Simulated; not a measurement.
# GaIr: energies, forces and stress near the listed structure

A set of self-consistent runs on GaIr under further strains and shifts, swapped elements, distortions that keep the symmetry, to map its energy surface near the listed cell.

Method: DFT PBEsol, scalar-relativistic, plane waves, PAW.

1 further run of the same task is left out (set aside as unsound or not needed).

## 1. Starting point

It takes space group Pm-3m (No. 221, cubic). The conventional cell has a = 3.004 Å, b = 3.004 Å, c = 3.004 Å, α = 90.00°, β = 90.00°, γ = 90.00°. Ga (site symmetry m-3m) has 8 Ir at 2.60 Å as nearest neighbours. Ir (site symmetry m-3m) has 8 Ga at 2.60 Å as nearest neighbours.

Structure file:

```
CELL_PARAMETERS angstrom
3.00400 0.00000 0.00000
0.00000 3.00400 0.00000
0.00000 0.00000 3.00400
ATOMIC_POSITIONS crystal
Ga 0.00000 0.00000 0.00000
Ir 0.50000 0.50000 0.50000
```

The structure comes from the Crystallography Open Database.

## 2. A change within the space group

The change: strain xx, yy, zz, yz, xz, xy = -0.7, -0.7, -0.7, +0.0, +0.0, +0.0 %.

Input file input.yaml:

```yaml
crystal:
  lattice:
    - [2.98195064, 0.0, 0.0]
    - [0.0, 2.98195064, 0.0]
    - [0.0, 0.0, 2.98195064]
  atoms:
    - { symbol: Ga, position: [0.0, 0.0, 0.0] }
    - { symbol: Ir, position: [0.5, 0.5, 0.5] }
basis:
  ecutwfc: 420
kpoints:
  mp_grid: { grid: [14, 14, 14] }
hamiltonian:
  xc: pbesol
scf:
  occupations: { method: gaussian, width: 0.1 }
output:
  forces: true
  stress: true
  eigenvalues: true
```

Command:

```console
$ dft run input.yaml --threads 1 --pin off --max-ram 1331MiB --backend cpu --events-out ev --progress --plain --runs-dir out
```

The program printed, shortened:

```text
Warning: RAYON_NUM_THREADS=1 ignored (pool sized by the plan → 1); use --threads N
[...]
Pseudopotentials: kind: paw
Pseudopotential: Ga, paw, valence charge 13, recommended cutoff 420 eV (normal), Ga.paw
Pseudopotential: Ir, paw, valence charge 17, recommended cutoff 420 eV (normal), Ir.paw
Functional definition: PBEsol
[...]
Crystal: 2 atoms, lattice volume = 26.516 Å³
Basis set: ecut = 420 eV, 485 PW (Γ), exchange–correlation on 40×40×40 points (8 copies of the dense FFT grid, shifted against one another)
Bands: 19, of which v1, the nominal top of the filled ones, is band 15 counted from 1 (14 counted from 0)
Symmetry: 48 space group operations
Space group: Pm-3m (ITA 221), of the structure as read, at distance tolerance 3.0e-5 Å
k-points: 120 of 2744
[...]
SCF iter   1: F=—  HF=-15543.011057 eV  |F-HF|=—  |Δ(HF+E_count)|=         —  Δρ=8.80e-3  dr2=1.63e-2  ethr=1.77e-3  ⟨swp⟩=4.7  Hψ=9311  notcnv=0
[...]
SCF iter   6: F=-15543.006783 eV  HF=-15543.006783 eV  |F-HF|=1.75e-9  |Δ(HF+E_count)|=   7.37e-8  Δρ=6.63e-6  dr2=2.60e-9  ethr=3.33e-10  ⟨swp⟩=5.1  Hψ=10103  notcnv=0
[...]
SCF converged after 6 iterations
Free energy (F): -15543.006783 eV
[...]
E sigma→0 (E₀):  -15543.005750 eV
Entropy (-TS):   -0.002066 eV (-1.033 meV/atom)
Fermi energy:    21.587248 eV
[...]
--- Forces (eV/Å), atoms counted from 1 ---
  atom   1  Ga    -0.00000000    -0.00000000     0.00000000
  atom   2  Ir    -0.00000000     0.00000000     0.00000000
[...]
--- Stress (GPa, compression-positive) ---
       10.071212       0.000000       0.000000
        0.000000      10.071212       0.000000
        0.000000       0.000000      10.071212
  P = ⅓ Tr σ = 10.0712 GPa (100.712 kbar)
--- Band table (eV; the first three rows and the last of 120) ---
  k-point 0: bands = ["-71.0832", "-27.9341", "-27.9341", "-27.9341", "5.8579", "5.8579", "6.1471", "6.1471", "6.1471", "8.2433", "16.1017", "16.1017", "20.0356", "20.0356", "20.0356", "25.3514", "25.3514", "25.3514", "31.3220"]
[...]
```

Run time: 1.8 s. Hardware: 1 thread of an x86-64 CPU, shared host; peak memory 0.38 GiB.

## 3. Variant: starting moments, dispersion d4, spin_polarized true, ecutwfc left out

Input file input.yaml:

```yaml
crystal:
  lattice:
    - [2.98195064, 0.0, 0.0]
    - [0.0, 2.98195064, 0.0]
    - [0.0, 0.0, 2.98195064]
  atoms:
    - { symbol: Ga, position: [0.0, 0.0, 0.0], spin: 2.0 }
    - { symbol: Ir, position: [0.5, 0.5, 0.5], spin: 1.0 }
kpoints:
  mp_grid: { grid: [14, 14, 14] }
hamiltonian:
  xc: pbesol
  dispersion: d4
scf:
  occupations: { method: gaussian, width: 0.1 }
output:
  forces: true
  eigenvalues: true
  stress: true
magnetization:
  spin_polarized: true
```

Command:

```console
$ dft run input.yaml --threads 1 --pin off --max-ram 1331MiB --backend cpu --events-out ev --progress --plain --runs-dir out
```

The program printed, shortened:

```text
Warning: where an SCF of this run starts from atoms to list the orders of its open shells, Ga (site 0, from 0) starts with 1.00 μB on its 4p shell, in the place of the 2.00 μB that the deck gives it: its open shells can hold no more by Hund's first rule. To start from spheres of the given [...]
Warning: RAYON_NUM_THREADS=1 ignored (pool sized by the plan → 1); use --threads N
[...]
[... 4 set-up lines as earlier in the session ...]
[...]
Crystal: 2 atoms, lattice volume = 26.516 Å³
Basis set: ecut = 420 eV, 485 PW (Γ), exchange–correlation on 40×40×40 points (8 copies of the dense FFT grid, shifted against one another)
Bands: 21, of which v1, the nominal top of the filled ones, is band 15 counted from 1 (14 counted from 0)
[... 2 set-up lines as earlier in the session ...]
Magnetic group: BNS 221.92 (UNI 1594), of the structure as read, at distance tolerance 3.0e-5 Å
k-points: 120 of 2744
[...]
WARN: the starting moments were not kept: the SCF closed with an absolute magnetisation of 1.1e-6 μB, where they sum to 3 μB in size (2 sites). That is at most 0.1 of that sum. Measured as dr2_m measures the in/out step, that magnetisation stands 3.5e-13 eV from none, at or under the [...]
SCF converged after 10 iterations
Magnetization: -0.0000 μB (15.0000 up, 15.0000 down)
Absolute magnetization: 0.0000 μB (∫|ρ↑−ρ↓|, with the PAW one-centre terms)
Spin contamination: 0.0000 ħ² per cell (⟨S²⟩ above its minimum at these occupations)
Per-site moments (μB) at R_I (Å): [(1.334654831986733e-7, 1.065258565416897), (-6.649894616210926e-7, 1.065258565416897)]
Free energy (F): -15543.968266 eV
[...]
E sigma→0 (E₀):  -15543.967233 eV
Entropy (-TS):   -0.002066 eV (-1.033 meV/atom)
Fermi energy:    21.587229 eV
[...]
--- Forces (eV/Å), atoms counted from 1 ---
  atom   1  Ga    -0.00000000    -0.00000000    -0.00000000
  atom   2  Ir     0.00000000    -0.00000000    -0.00000000
[...]
--- Stress (GPa, compression-positive) ---
        4.825297       0.000000       0.000000
        0.000000       4.825297       0.000000
        0.000000       0.000000       4.825297
  P = ⅓ Tr σ = 4.8253 GPa (48.253 kbar)
--- Band table (eV; the first three rows and the last of 240) ---
[... band rows left out ...]
[...]
```

Wall time 5.2 s (1 thread of an x86-64 CPU, shared host); peak memory 0.46 GiB.

```tsv
run	ending	energy change	pressure (GPa)	gap (eV)	force (eV/Å)	cycles	time
step 2	converged	0	10.1	0.00	0.00	6	1.8 s
variant	converged	-480.7 meV/atom (offset of the dispersion model)	4.8	0.00	0.00	10	5.2 s
```

Changing the spin polarisation and dispersion term moves the energy by -480.7 meV/atom, and the pressure goes from 10.1 to 4.8 GPa. Cost: 10 SCF cycles against 6, 5.2 s against 1.8 s.

## 4. A distortion of lower symmetry

The change: strain xx, yy, zz, yz, xz, xy = -0.3, -0.9, -0.9, -1.0, -0.8, +0.8 %; atoms moved by 0.06 Å root mean square, at most 0.06 Å.

Input file input.yaml:

```yaml
crystal:
  lattice:
    - [2.9936362, 0.02337112, -0.02337112]
    - [0.02337112, 2.97810552, -0.03004]
    - [-0.02337112, -0.03004, 2.97810552]
  atoms:
    - { symbol: Ga, position: [0.0, -0.0141233046, -0.0141233046] }
    - { symbol: Ir, position: [0.5, 0.5141233046, 0.5141233046] }
basis:
  ecutwfc: 420
kpoints:
  mp_grid: { grid: [12, 12, 12] }
hamiltonian:
  xc: pbesol
scf:
  occupations: { method: gaussian, width: 0.1 }
output:
  forces: true
  stress: true
  eigenvalues: true
```

Command:

```console
$ dft run input.yaml --threads 1 --pin off --max-ram 1331MiB --backend cpu --events-out ev --progress --plain --runs-dir out
```

The program printed, shortened:

```text
Warning: RAYON_NUM_THREADS=1 ignored (pool sized by the plan → 1); use --threads N
[...]
[... 4 set-up lines as earlier in the session ...]
[...]
Crystal: 2 atoms, lattice volume = 26.545 Å³
Basis set: ecut = 420 eV, 499 PW (Γ), exchange–correlation on 48×40×40 points (8 copies of the dense FFT grid, shifted against one another)
Bands: 19, of which v1, the nominal top of the filled ones, is band 15 counted from 1 (14 counted from 0)
Symmetry: 2 space group operations
Space group: C2 (ITA 5), of the structure as read, at distance tolerance 3.0e-5 Å
k-points: 476 of 1728 (time reversal used)
[...]
SCF iter   1: F=—  HF=-15542.945817 eV  |F-HF|=—  |Δ(HF+E_count)|=         —  Δρ=8.68e-3  dr2=1.58e-2  ethr=1.77e-3  ⟨swp⟩=4.8  Hψ=36761  notcnv=0
[...]
SCF iter   6: F=-15542.942005 eV  HF=-15542.942005 eV  |F-HF|=7.01e-9  |Δ(HF+E_count)|=   4.16e-8  Δρ=7.77e-6  dr2=1.32e-8  ethr=3.33e-10  ⟨swp⟩=5.0  Hψ=39085  notcnv=0
[...]
SCF converged after 6 iterations
Free energy (F): -15542.942005 eV
[...]
E sigma→0 (E₀):  -15542.940718 eV
Entropy (-TS):   -0.002573 eV (-1.286 meV/atom)
Fermi energy:    21.566937 eV
[...]
--- Forces (eV/Å), atoms counted from 1 ---
  atom   1  Ga    -0.00000000     0.71988489     0.71988489
  atom   2  Ir     0.00000000    -0.71984710    -0.71984710
[...]
--- Stress (GPa, compression-positive) ---
       11.694724      -1.255107       1.255107
       -1.255107      11.466076       3.628888
        1.255107       3.628888      11.466076
  P = ⅓ Tr σ = 11.5423 GPa (115.423 kbar)
--- Band table (eV; the first three rows and the last of 476) ---
  k-point 0: bands = ["-71.1053", "-27.9707", "-27.9689", "-27.9401", "5.8204", "5.8229", "6.0926", "6.1073", "6.1259", "8.2249", "16.0517", "16.0704", "19.9334", "19.9791", "20.0404", "25.2343", "25.4132", "25.4800", "31.2390"]
[...]
```

Run time: 9.5 s. Hardware: 1 thread of an x86-64 CPU, shared host; peak memory 0.56 GiB.

## 5. Substitution of an element, cell strained: Ir → W, first probe

What differs from the listed cell: W takes all sites of Ir, and lengths are scaled by 1.048 as a first guess of the size; strain xx, yy, zz, yz, xz, xy = +3.4, +3.4, +3.4, +0.0, +0.0, +0.0 %.

Input file input.yaml:

```yaml
crystal:
  lattice:
    - [3.2551359534, 0.0, 0.0]
    - [0.0, 3.2551359534, 0.0]
    - [0.0, 0.0, 3.2551359534]
  atoms:
    - { symbol: Ga, position: [0.0, 0.0, 0.0] }
    - { symbol: W, position: [0.5, 0.5, 0.5] }
basis:
  ecutwfc: 420
kpoints:
  mp_grid: { grid: [6, 6, 6] }
hamiltonian:
  xc: pbesol
scf:
  occupations: { method: gaussian, width: 0.1 }
output:
  forces: true
  stress: true
  eigenvalues: true
```

Command:

```console
$ dft run input.yaml --threads 1 --pin off --max-ram 1331MiB --backend cpu --events-out ev --progress --plain --runs-dir out
```

The program printed, shortened:

```text
Warning: RAYON_NUM_THREADS=1 ignored (pool sized by the plan → 1); use --threads N
[...]
[... 2 set-up lines as earlier in the session ...]
Pseudopotential: W, paw, valence charge 14, recommended cutoff 420 eV (normal), W.paw
[... 1 set-up line as earlier in the session ...]
[...]
Crystal: 2 atoms, lattice volume = 34.491 Å³
Basis set: ecut = 420 eV, 691 PW (Γ), exchange–correlation on 48×48×48 points (8 copies of the dense FFT grid, shifted against one another)
Bands: 18, of which v1, the nominal top of the filled ones, is band 14 counted from 1 (13 counted from 0)
[... 1 set-up line as earlier in the session ...]
Space group: Pm-3m (ITA 221), of the structure as read, at distance tolerance 3.3e-5 Å
k-points: 20 of 216
[...]
SCF iter   1: F=—  HF=-13998.530880 eV  |F-HF|=—  |Δ(HF+E_count)|=         —  Δρ=5.56e-3  dr2=8.17e-3  ethr=1.77e-3  ⟨swp⟩=5.1  Hψ=1751  notcnv=0
[...]
SCF iter   6: F=-13998.529099 eV  HF=-13998.529099 eV  |F-HF|=5.82e-11  |Δ(HF+E_count)|=   2.76e-8  Δρ=2.83e-6  dr2=8.40e-10  ethr=2.83e-10  ⟨swp⟩=3.2  Hψ=1358  notcnv=0
[...]
SCF converged after 6 iterations
Free energy (F): -13998.529099 eV
[...]
E sigma→0 (E₀):  -13998.526264 eV
Entropy (-TS):   -0.005670 eV (-2.835 meV/atom)
Fermi energy:    15.352382 eV
[...]
--- Forces (eV/Å), atoms counted from 1 ---
  atom   1  Ga    -0.00000000     0.00000000     0.00000000
  atom   2  W      0.00000000    -0.00000000    -0.00000000
[...]
--- Stress (GPa, compression-positive) ---
      -23.284563       0.000000       0.000000
        0.000000     -23.284563       0.000000
        0.000000       0.000000     -23.284563
  P = ⅓ Tr σ = -23.2846 GPa (-232.846 kbar)
--- Band table (eV; the first three rows and the last of 20) ---
  k-point 0: bands = ["-58.7605", "-22.8733", "-22.8733", "-22.8733", "0.8592", "0.8592", "0.9767", "0.9767", "0.9767", "4.8351", "12.8412", "12.8412", "16.8338", "16.8338", "16.8338", "19.1642", "19.1642", "19.1642"]
[...]
```

Run time: 0.68 s. Hardware: 1 thread of an x86-64 CPU, shared host; peak memory 0.32 GiB.

## 6. One element swapped, cell strained: Ir → W

Edit input.yaml of step 5 so:

```diff
@@ -11,3 +11,3 @@
 kpoints:
-  mp_grid: { grid: [6, 6, 6] }
+  mp_grid: { grid: [14, 14, 14] }
 hamiltonian:
@@ -20 +20,2 @@
   eigenvalues: true
+  populations: true
```

Command:

```console
$ dft run input.yaml --threads 1 --pin off --max-ram 1331MiB --backend cpu --events-out ev --progress --plain --runs-dir out
```

The program printed, shortened:

```text
Warning: RAYON_NUM_THREADS=1 ignored (pool sized by the plan → 1); use --threads N
[...]
[... 4 set-up lines as earlier in the session ...]
[...]
Crystal: 2 atoms, lattice volume = 34.491 Å³
Basis set: ecut = 420 eV, 691 PW (Γ), exchange–correlation on 48×48×48 points (8 copies of the dense FFT grid, shifted against one another)
Bands: 18, of which v1, the nominal top of the filled ones, is band 14 counted from 1 (13 counted from 0)
[... 2 set-up lines as earlier in the session ...]
k-points: 120 of 2744
[...]
SCF iter   1: F=—  HF=-13998.526727 eV  |F-HF|=—  |Δ(HF+E_count)|=         —  Δρ=3.44e-3  dr2=2.72e-3  ethr=1.77e-3  ⟨swp⟩=5.2  Hψ=10615  notcnv=0
[...]
SCF converged after 6 iterations
Free energy (F): -13998.526335 eV
[...]
E sigma→0 (E₀):  -13998.520998 eV
Entropy (-TS):   -0.010675 eV (-5.337 meV/atom)
Fermi energy:    15.252113 eV
[...]
--- Forces (eV/Å), atoms counted from 1 ---
  atom   1  Ga    -0.00000000     0.00000000     0.00000000
  atom   2  W      0.00000000    -0.00000000    -0.00000000
[...]
--- Stress (GPa, compression-positive) ---
      -23.262506       0.000000       0.000000
        0.000000     -23.262506       0.000000
        0.000000       0.000000     -23.262506
  P = ⅓ Tr σ = -23.2625 GPa (-232.625 kbar)
--- Band table (eV; the first three rows and the last of 120) ---
  k-point 0: bands = ["-58.7348", "-22.8481", "-22.8481", "-22.8481", "0.8198", "0.8198", "0.9370", "0.9370", "0.9370", "4.8277", "12.8623", "12.8623", "16.8505", "16.8505", "16.8505", "19.1523", "19.1523", "19.1523"]
[...]
--- Löwdin populations: 2 sites ---
  site symbol       q [e]
     0     Ga     13.4289
     1      W     13.5057
  spilling = 0.002423 (of n_electrons = 27.000000)
```

Wall time 2.6 s (1 thread of an x86-64 CPU, shared host); peak memory 0.41 GiB.

Site by site:

```tsv
atom	Löwdin electrons
Ga1	13.43
W2	13.51
```

## 7. A distortion of lower symmetry

What differs from the listed cell: strain xx, yy, zz, yz, xz, xy = +2.1, +2.1, +2.1, +2.0, -2.0, +2.0 %; atoms moved by 0.10 Å root mean square, at most 0.10 Å.

Input file input.yaml:

```yaml
crystal:
  lattice:
    - [3.06669348, 0.06008, -0.06008]
    - [0.06008, 3.06669348, 0.06008]
    - [-0.06008, 0.06008, 3.06669348]
  atoms:
    - { symbol: Ga, position: [0.0192193831, -0.0192193831, 0.0192193831] }
    - { symbol: Ir, position: [0.4807806169, 0.5192193831, 0.4807806169] }
basis:
  ecutwfc: 420
kpoints:
  mp_grid: { grid: [12, 12, 12] }
hamiltonian:
  xc: pbesol
scf:
  occupations: { method: gaussian, width: 0.1 }
output:
  forces: true
  stress: true
  eigenvalues: true
```

Command:

```console
$ dft run input.yaml --threads 1 --pin off --max-ram 1331MiB --backend cpu --events-out ev --progress --plain --runs-dir out
```

The program printed, shortened:

```text
Warning: RAYON_NUM_THREADS=1 ignored (pool sized by the plan → 1); use --threads N
[...]
[... 4 set-up lines as earlier in the session ...]
[...]
Crystal: 2 atoms, lattice volume = 28.807 Å³
Basis set: ecut = 420 eV, 551 PW (Γ), exchange–correlation on 48×48×48 points (8 copies of the dense FFT grid, shifted against one another)
Bands: 19, of which v1, the nominal top of the filled ones, is band 15 counted from 1 (14 counted from 0)
Symmetry: 6 space group operations
Space group: R3m (ITA 160), of the structure as read, at distance tolerance 3.1e-5 Å
k-points: 189 of 1728 (time reversal used)
[...]
SCF iter   1: F=—  HF=-15542.797692 eV  |F-HF|=—  |Δ(HF+E_count)|=         —  Δρ=8.07e-3  dr2=1.74e-2  ethr=1.77e-3  ⟨swp⟩=4.7  Hψ=14647  notcnv=0
[...]
SCF iter   6: F=-15542.794074 eV  HF=-15542.794074 eV  |F-HF|=2.64e-8  |Δ(HF+E_count)|=   1.77e-7  Δρ=1.06e-5  dr2=3.34e-8  ethr=3.33e-10  ⟨swp⟩=5.1  Hψ=16032  notcnv=0
[...]
SCF converged after 6 iterations
Free energy (F): -15542.794074 eV
[...]
E sigma→0 (E₀):  -15542.792933 eV
Entropy (-TS):   -0.002283 eV (-1.141 meV/atom)
Fermi energy:    19.386774 eV
[...]
--- Forces (eV/Å), atoms counted from 1 ---
  atom   1  Ga    -1.09420515     1.09420515    -1.09420515
  atom   2  Ir     1.09414134    -1.09414134     1.09414134
[...]
--- Stress (GPa, compression-positive) ---
       -4.633576      -6.877796       6.877796
       -6.877796      -4.633576      -6.877796
        6.877796      -6.877796      -4.633576
  P = ⅓ Tr σ = -4.6336 GPa (-46.336 kbar)
--- Band table (eV; the first three rows and the last of 189) ---
  k-point 0: bands = ["-73.0100", "-29.9121", "-29.8320", "-29.8320", "3.9785", "3.9785", "4.1436", "4.2186", "4.2186", "6.9925", "14.5030", "14.5030", "17.7758", "18.0339", "18.0339", "23.1589", "23.3608", "23.3608", "28.0009"]
[...]
```

Run time: 4.5 s. Hardware: 1 thread of an x86-64 CPU, shared host; peak memory 0.45 GiB.

## 8. Changed: symmetry.detect false, hubbard.sites [{species: Ir, l: d, u_eff: 8.0}], hubbard.double_counting amf, scf.algorithm density_mixing

Edit input.yaml of step 7 so:

```diff
@@ -8,2 +8,3 @@
     - { symbol: Ir, position: [0.4807806169, 0.5192193831, 0.4807806169] }
+  symmetry: { detect: false }
 basis:
@@ -14,7 +15,9 @@
   xc: pbesol
+  hubbard: { sites: [{ species: Ir, l: d, u_eff: 8.0 }], double_counting: amf }
 scf:
   occupations: { method: gaussian, width: 0.1 }
+  algorithm: density_mixing
 output:
   forces: true
+  eigenvalues: true
   stress: true
-  eigenvalues: true
```

Command:

```console
$ dft run input.yaml --threads 1 --pin off --max-ram 1331MiB --backend cpu --events-out ev --progress --plain --runs-dir out
```

The program printed, shortened:

```text
Warning: RAYON_NUM_THREADS=1 ignored (pool sized by the plan → 1); use --threads N
Ga: projections on atomic orbitals take those of the free atom [Ar] 3d10 4s2 4p1, of charge +0.00 (hamiltonian.pseudopotentials.projection_atoms); the dataset's partial waves leave at most 1.1e-6 of an orbital's norm unspanned inside its sphere
Ir: projections on atomic orbitals take those of the free atom [Kr 4d10 4f14] 5s2 5p6 5d7 6s2, of charge +0.00 (hamiltonian.pseudopotentials.projection_atoms); the dataset's partial waves leave at most 8.4e-5 of an orbital's norm unspanned inside its sphere
[...]
[... 4 set-up lines as earlier in the session ...]
[...]
Crystal: 2 atoms, lattice volume = 28.807 Å³
[...]
SCF converged after 9 iterations
Free energy (F): -15542.997715 eV
[...]
E sigma→0 (E₀):  -15542.997177 eV
Entropy (-TS):   -0.001076 eV (-0.538 meV/atom)
Fermi energy:    19.809612 eV
[...]
DFT+U double counting: amf (around mean field; hamiltonian.hubbard.double_counting)
--- Forces (eV/Å), atoms counted from 1 ---
  atom   1  Ga    -1.09144983     1.09144981    -1.09144981
  atom   2  Ir     1.09138622    -1.09138622     1.09138621
[...]
--- Stress (GPa, compression-positive) ---
       -3.267095      -5.986155       5.986155
       -5.986155      -3.267095      -5.986156
        5.986155      -5.986156      -3.267095
  P = ⅓ Tr σ = -3.2671 GPa (-32.671 kbar)
--- Band table (eV; the first three rows and the last of 868) ---
  k-point 0: bands = ["-73.2320", "-30.0930", "-30.0489", "-30.0489", "4.0880", "4.0880", "4.2445", "4.3173", "4.3173", "7.0041", "15.2699", "15.2699", "17.1977", "17.1977", "17.2450", "23.1855", "23.3902", "23.3902", "27.9904"]
[...]
Occupation matrices written to <dir>
```

It took 37 s on 1 thread of an x86-64 CPU, shared host; peak memory 0.95 GiB.

```tsv
run	ending	energy change	pressure (GPa)	gap (eV)	force (eV/Å)	cycles	time
step 7	converged	0	-4.6	0.00	1.90	6	4.5 s
variant	converged	-101.8 meV/atom (U changed: no physical gain or loss)	-3.3	0.00	1.89	9	37 s
```

Changing the use of symmetry, Hubbard U and solver moves the energy by -101.8 meV/atom, and the pressure goes from -4.6 to -3.3 GPa. The U term adds an energy of its own, so the shift says nothing about which run is better. Cost: 9 SCF cycles against 6, 37 s against 4.5 s.

## 9. Results

| step | case | energy (meV/atom) | pressure (GPa) | largest force (eV/Å) | gap on the mesh (eV) |
| --- | --- | --- | --- | --- | --- |
| 2 | a change within the space group | +0.0 | 10.1 | 0.00 | 0.00 |
| 4 | a distortion of lower symmetry | +32.5* | 11.5 | 1.02 | 0.00 |
| 6 | one element swapped, cell strained: Ir → W | n/a | -23.3 | 0.00 | 0.00 |
| 7 | a distortion of lower symmetry | +106.4* | -4.6 | 1.90 | 0.00 |

Energies are counted from step 2, with the smearing taken to zero; a star marks another k mesh, which can shift energies by itself, so starred rows don't rank against the others. Other atoms or functionals have another zero of energy (n/a). A gap of 0.00 means none on the mesh at this level.

What this shows: Among the distorted cells of the listed formula and level the largest force, 1.90 eV/Å, comes in step 7, shared by 2 atoms. The distorted cells of the listed formula and level show no gap on the mesh. The runs treat Ir, W without spin-orbit coupling.
